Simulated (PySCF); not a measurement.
# Solver options tried on AsO2⁻

Do solver options change the result for AsO2⁻, or only the number of cycles?

Computed with PySCF 2.14.0. Level: method and basis as typed in the scripts.

### Step 1. The starting structure

AsO2⁻: 3 atoms, charge -1, spin multiplicity 1.

Bond lengths: As1–O2 1.657 Å, As1–O3 1.657 Å. Angles: O2–As1–O3 114.0°.

As a file:

```
As    0.0000    0.0000   -0.2704
O     1.3894    0.0000    0.6321
O    -1.3894    0.0000    0.6321
```

### Step 2. The base run

input.py

```python
from pyscf import gto, dft

mol = gto.M(
    atom='As 0 0 -0.2704; O 1.3894 0 0.6321; O -1.3894 0 0.6321',
    basis='lanl2dz',
    ecp={'As': 'lanl2dz'},
    charge=-1,
    spin=0,
    verbose=4,
)
mf = dft.UKS(mol, xc='x3lyp')
mf.kernel()
mf.mulliken_pop()
mf.dip_moment()
print('orbital energies (hartree):', [e[max(0, n-3):n+3].round(4) for e, n in zip(mf.mo_energy, mol.nelec)])
```

Started as:

```
$ OMP_NUM_THREADS=1 python input.py
```

The log of this run is left out.

It gives: E(SCF) = -156.508183 Eh, 9 cycles.

The dipole of an ion depends on the origin.

### Step 3. Point-group symmetry on

Edit 1 changes point-group symmetry: off → on.

Changes to input.py since step 2:

```diff
@@ -8,2 +8,3 @@
     spin=0,
+    symmetry=True,
     verbose=4,
```

Started as:

```
$ OMP_NUM_THREADS=1 python input.py
```

The log of the run:

```text
[lines on the frontier levels of each cycle are left out]
PySCF version 2.14.0

[INPUT] verbose = 4
[INPUT] num. atoms = 3
[INPUT] num. electrons = 22
[INPUT] charge = -1
[INPUT] spin (= nelec alpha-beta = 2S) = 0
[INPUT] symmetry True subgroup None
[INPUT] Mole.unit = angstrom
[INPUT] Symbol           X                Y                Z      unit          X                Y                Z       unit  Magmom
[INPUT]  1 As     0.000000000000   0.000000000000  -0.270400000000 AA    0.000000000000   0.000000000000  -0.510981944082 Bohr   0.0
[INPUT]  2 O      1.389400000000   0.000000000000   0.632100000000 AA    2.625585477471   0.000000000000   1.194495883338 Bohr   0.0
[INPUT]  3 O     -1.389400000000   0.000000000000   0.632100000000 AA   -2.625585477471   0.000000000000   1.194495883338 Bohr   0.0

nuclear repulsion = 37.739752148173
point group symmetry = C2v
symmetry origin: [0.         0.         0.04590878]
symmetry axis x: [-0. -1. -0.]
symmetry axis y: [1. 0. 0.]
symmetry axis z: [0. 0. 1.]
num. orbitals of irrep A1 = 11
num. orbitals of irrep A2 = 2
num. orbitals of irrep B1 = 4
num. orbitals of irrep B2 = 9
number of shells = 14
number of NR pGTOs = 62
number of NR cGTOs = 26
basis = lanl2dz
ecp = {'As': 'lanl2dz'}

******** <class 'pyscf.dft.uks_symm.SymAdaptedUKS'> ********
method = SymAdaptedUKS
initial guess = minao
damping factor = 0
level_shift factor = 0
DIIS = <class 'pyscf.scf.diis.CDIIS'>
diis_start_cycle = 1
diis_space = 8
diis_damp = 0
SCF conv_tol = 1e-09
SCF conv_tol_grad = None
SCF max_cycles = 50
direct_scf = True
direct_scf_tol = 1e-13
number electrons alpha = 11  beta = 11
XC library pyscf.dft.libxc version 7.0.0
    S. Lehtola, C. Steigemann, M. J.T. Oliveira, and M. A.L. Marques.,  SoftwareX 7, 1–5 (2018)
XC functionals = x3lyp
    X. Xu and W. A. Goddard.,  Proc. Natl. Acad. Sci. U. S. A. 101, 2673 (2004)
radial grids:
    Treutler-Ahlrichs [JCP 102, 346 (1995); DOI:10.1063/1.469408] (M4) radial grids

becke partition: Becke, JCP 88, 2547 (1988); DOI:10.1063/1.454033
pruning grids: <function nwchem_prune>
grids dens level: 3
symmetrized grids: True
atomic radii adjust function: <function treutler_atomic_radii_adjust>
small_rho_cutoff = 0
Freeze 0 electrons in irreps []
    22 free electrons in irreps A1 A2 B1 B2
Set gradient conv threshold to 3.16228e-05
tot grids = 48592
init E= -144.815489555208
cycle= 1 E= -155.720975073568  delta_E= -10.9  |g|= 1.19  |ddm|= 2.43
cycle= 2 E= -153.463338464673  delta_E= 2.26  |g|=  2.3  |ddm|= 4.01
cycle= 3 E= -156.506693465832  delta_E= -3.04  |g|= 0.0305  |ddm|= 3.32
cycle= 4 E= -156.5076220327  delta_E= -0.000929  |g|= 0.0325  |ddm|= 0.123
cycle= 5 E= -156.50814955587  delta_E= -0.000528  |g|= 0.00847  |ddm|= 0.0273
cycle= 6 E= -156.508181979601  delta_E= -3.24e-05  |g|= 0.00133  |ddm|= 0.00655
cycle= 7 E= -156.508182991288  delta_E= -1.01e-06  |g|= 5.87e-05  |ddm|= 0.00147
cycle= 8 E= -156.508182993757  delta_E= -2.47e-09  |g|= 7.04e-06  |ddm|= 0.000108
cycle= 9 E= -156.508182993795  delta_E= -3.8e-11  |g|= 1.16e-06  |ddm|= 1.31e-05
Extra cycle  E= -156.508182993796  delta_E= -8.24e-13  |g|= 1.91e-06  |ddm|= 3.22e-06
converged SCF energy = -156.508182993796  <S^2> = 1.1031176e-11  2S+1 = 1
 ** Mulliken pop       alpha | beta **
pop of  0 As 4s        0.19578 | 0.19578
pop of  0 As 5s        0.72268 | 0.72268
pop of  0 As 4px       0.25518 | 0.25518
pop of  0 As 4py       0.22006 | 0.22006
pop of  0 As 4pz       0.31832 | 0.31832
pop of  0 As 5px       0.05024 | 0.05024
pop of  0 As 5py       0.21024 | 0.21024
pop of  0 As 5pz       0.17449 | 0.17449
pop of  1 O 1s        0.99963 | 0.99963
pop of  1 O 2s        0.46953 | 0.46954
pop of  1 O 3s        0.49526 | 0.49526
pop of  1 O 2px       0.55145 | 0.55145
pop of  1 O 2py       0.50937 | 0.50937
pop of  1 O 2pz       0.61152 | 0.61152
pop of  1 O 3px       0.23305 | 0.23305
pop of  1 O 3py       0.27548 | 0.27548
pop of  1 O 3pz       0.28120 | 0.28120
pop of  2 O 1s        0.99963 | 0.99963
pop of  2 O 2s        0.46953 | 0.46954
pop of  2 O 3s        0.49526 | 0.49526
pop of  2 O 2px       0.55145 | 0.55145
pop of  2 O 2py       0.50937 | 0.50937
pop of  2 O 2pz       0.61152 | 0.61152
pop of  2 O 3px       0.23305 | 0.23305
pop of  2 O 3py       0.27548 | 0.27548
pop of  2 O 3pz       0.28120 | 0.28120
In total            11.00000 | 11.00000
 ** Mulliken atomic charges   ( Nelec_alpha | Nelec_beta ) **
charge of  0As =      0.70600  (     2.14700      2.14700 )
charge of  1O =     -0.85300  (     4.42650      4.42650 )
charge of  2O =     -0.85300  (     4.42650      4.42650 )

WARN: System has nonzero charge -1; the dipole moment is origin-dependent.
Location of origin: [0. 0. 0.]

Dipole moment(X, Y, Z, Debye): -0.00000, -0.00000, -3.92412
orbital energies (hartree): [array([-0.0461, -0.0412, -0.0093,  0.1488,  0.284 ,  0.2909]), array([-0.0461, -0.0412, -0.0093,  0.1488,  0.284 ,  0.2909])]
```

Wall time 3.8 s (1 thread of Arm Neoverse N1, shared host); peak memory 0.17 GiB.

Outcome: E(SCF) = -156.508183 Eh (no change), 9 cycles.

### Step 4. Level shift 0.3 hartree

Edit 2 changes level shift: none → 0.3 hartree.

Changes to input.py since step 2:

```diff
@@ -11,2 +11,3 @@
 mf = dft.UKS(mol, xc='x3lyp')
+mf.level_shift = 0.3
 mf.kernel()
```

Started as:

```
$ OMP_NUM_THREADS=1 python input.py
```

The log of the run:

```text
PySCF version 2.14.0

[INPUT] verbose = 4
[INPUT] num. atoms = 3
[INPUT] num. electrons = 22
[INPUT] charge = -1
[INPUT] spin (= nelec alpha-beta = 2S) = 0
[INPUT] symmetry False subgroup None
[INPUT] Mole.unit = angstrom
[INPUT] Symbol           X                Y                Z      unit          X                Y                Z       unit  Magmom
[INPUT]  1 As     0.000000000000   0.000000000000  -0.270400000000 AA    0.000000000000   0.000000000000  -0.510981944082 Bohr   0.0
[INPUT]  2 O      1.389400000000   0.000000000000   0.632100000000 AA    2.625585477471   0.000000000000   1.194495883338 Bohr   0.0
[INPUT]  3 O     -1.389400000000   0.000000000000   0.632100000000 AA   -2.625585477471   0.000000000000   1.194495883338 Bohr   0.0

nuclear repulsion = 37.739752148173
number of shells = 14
number of NR pGTOs = 62
number of NR cGTOs = 26
basis = lanl2dz
ecp = {'As': 'lanl2dz'}

******** <class 'pyscf.dft.uks.UKS'> ********
method = UKS
initial guess = minao
damping factor = 0
level_shift factor = 0.3
DIIS = <class 'pyscf.scf.diis.CDIIS'>
diis_start_cycle = 1
diis_space = 8
diis_damp = 0
SCF conv_tol = 1e-09
SCF conv_tol_grad = None
SCF max_cycles = 50
direct_scf = True
direct_scf_tol = 1e-13
number electrons alpha = 11  beta = 11
XC library pyscf.dft.libxc version 7.0.0
    S. Lehtola, C. Steigemann, M. J.T. Oliveira, and M. A.L. Marques.,  SoftwareX 7, 1–5 (2018)
XC functionals = x3lyp
    X. Xu and W. A. Goddard.,  Proc. Natl. Acad. Sci. U. S. A. 101, 2673 (2004)
radial grids:
    Treutler-Ahlrichs [JCP 102, 346 (1995); DOI:10.1063/1.469408] (M4) radial grids

becke partition: Becke, JCP 88, 2547 (1988); DOI:10.1063/1.454033
pruning grids: <function nwchem_prune>
grids dens level: 3
symmetrized grids: False
atomic radii adjust function: <function treutler_atomic_radii_adjust>
small_rho_cutoff = 0
Set gradient conv threshold to 3.16228e-05
tot grids = 48592
init E= -144.815489555208
[... the frontier-level lines of each cycle are left out ...]
cycle= 1 E= -155.861133598351  delta_E=  -11  |g|= 1.11  |ddm|= 2.39
cycle= 2 E= -155.75404359407  delta_E= 0.107  |g|= 1.35  |ddm|= 1.87
cycle= 3 E= -156.397564793066  delta_E= -0.644  |g|= 0.489  |ddm|= 0.65
cycle= 4 E= -156.497581741576  delta_E= -0.1  |g|= 0.141  |ddm|= 0.274
cycle= 5 E= -156.506839683772  delta_E= -0.00926  |g|= 0.0427  |ddm|= 0.0863
cycle= 6 E= -156.507986049624  delta_E= -0.00115  |g|= 0.014  |ddm|= 0.0362
cycle= 7 E= -156.508129885811  delta_E= -0.000144  |g|= 0.0076  |ddm|= 0.0144
cycle= 8 E= -156.508168941907  delta_E= -3.91e-05  |g|= 0.00394  |ddm|= 0.00692
cycle= 9 E= -156.508179532934  delta_E= -1.06e-05  |g|= 0.00192  |ddm|= 0.00344
cycle= 10 E= -156.508182094379  delta_E= -2.56e-06  |g|= 0.000983  |ddm|= 0.00166
cycle= 11 E= -156.508182759637  delta_E= -6.65e-07  |g|= 0.000502  |ddm|= 0.000821
cycle= 12 E= -156.508182932654  delta_E= -1.73e-07  |g|= 0.000256  |ddm|= 0.000408
cycle= 13 E= -156.508182977814  delta_E= -4.52e-08  |g|= 0.000131  |ddm|= 0.000204
cycle= 14 E= -156.508182989611  delta_E= -1.18e-08  |g|= 6.7e-05  |ddm|= 0.000103
cycle= 15 E= -156.508182992699  delta_E= -3.09e-09  |g|= 3.42e-05  |ddm|= 5.19e-05
cycle= 16 E= -156.50818299351  delta_E= -8.1e-10  |g|= 1.75e-05  |ddm|= 2.62e-05
Extra cycle  E= -156.508182992891  delta_E= 6.19e-10  |g|= 4.41e-05  |ddm|= 5.56e-05
converged SCF energy = -156.508182992891  <S^2> = 3.8191672e-13  2S+1 = 1
 ** Mulliken pop       alpha | beta **
pop of  0 As 4s        0.19578 | 0.19578
pop of  0 As 5s        0.72268 | 0.72268
pop of  0 As 4px       0.25518 | 0.25518
pop of  0 As 4py       0.22006 | 0.22006
pop of  0 As 4pz       0.31832 | 0.31832
pop of  0 As 5px       0.05024 | 0.05024
pop of  0 As 5py       0.21024 | 0.21024
pop of  0 As 5pz       0.17448 | 0.17448
pop of  1 O 1s        0.99963 | 0.99963
pop of  1 O 2s        0.46954 | 0.46954
pop of  1 O 3s        0.49526 | 0.49526
pop of  1 O 2px       0.55145 | 0.55145
pop of  1 O 2py       0.50938 | 0.50938
pop of  1 O 2pz       0.61152 | 0.61152
pop of  1 O 3px       0.23305 | 0.23305
pop of  1 O 3py       0.27548 | 0.27548
pop of  1 O 3pz       0.28120 | 0.28120
pop of  2 O 1s        0.99963 | 0.99963
pop of  2 O 2s        0.46954 | 0.46954
pop of  2 O 3s        0.49526 | 0.49526
pop of  2 O 2px       0.55145 | 0.55145
pop of  2 O 2py       0.50938 | 0.50938
pop of  2 O 2pz       0.61152 | 0.61152
pop of  2 O 3px       0.23305 | 0.23305
pop of  2 O 3py       0.27548 | 0.27548
pop of  2 O 3pz       0.28120 | 0.28120
In total            11.00000 | 11.00000
 ** Mulliken atomic charges   ( Nelec_alpha | Nelec_beta ) **
charge of  0As =      0.70605  (     2.14697      2.14697 )
charge of  1O =     -0.85303  (     4.42651      4.42651 )
charge of  2O =     -0.85303  (     4.42651      4.42651 )

WARN: System has nonzero charge -1; the dipole moment is origin-dependent.
Location of origin: [0. 0. 0.]

Dipole moment(X, Y, Z, Debye): -0.00000, -0.00000, -3.92434
orbital energies (hartree): [array([-0.0461, -0.0412, -0.0093,  0.1488,  0.284 ,  0.2909]), array([-0.0461, -0.0412, -0.0093,  0.1488,  0.284 ,  0.2909])]
```

Wall time 5.3 s (1 thread of Arm Neoverse N1, shared host).

This run: E(SCF) = -156.508183 Eh (no change), 16 cycles.

### Step 5. Comparison

| run | E(SCF) (hartree) | from base (eV) | cycles | gap (eV) |
| --- | --- | --- | --- | --- |
| base | -156.508183 | 0 | 9 | 4.30 |
| point-group symmetry on | -156.508183 | 0.0000 | 9 | 4.30 |
| level shift 0.3 hartree | -156.508183 | 0.0000 | 16 | 4.30 |

Wall time on 1 thread of Arm Neoverse N1, shared host, start-up included: base 3.7 s; point-group symmetry on 3.8 s; level shift 0.3 hartree 5.3 s.

Distance from each run's final energy (log10 hartree) by cycle:

| run | cycle 1 | cycle 2 | cycle 3 | cycle 5 | cycle 8 | cycle 12 |
| --- | --- | --- | --- | --- | --- | --- |
| base | -0.1 | 0.5 | -2.8 | -4.5 | -10.4 | done |
| point-group symmetry on | -0.1 | 0.5 | -2.8 | -4.5 | -10.4 | done |
| level shift 0.3 hartree | -0.2 | -0.1 | -1.0 | -2.9 | -4.9 | -7.2 |

**Reading.** No change of the SCF energy comes from point-group symmetry on or level shift 0.3 hartree. The base needs 9 cycles and the run with level shift 0.3 hartree needs 16.
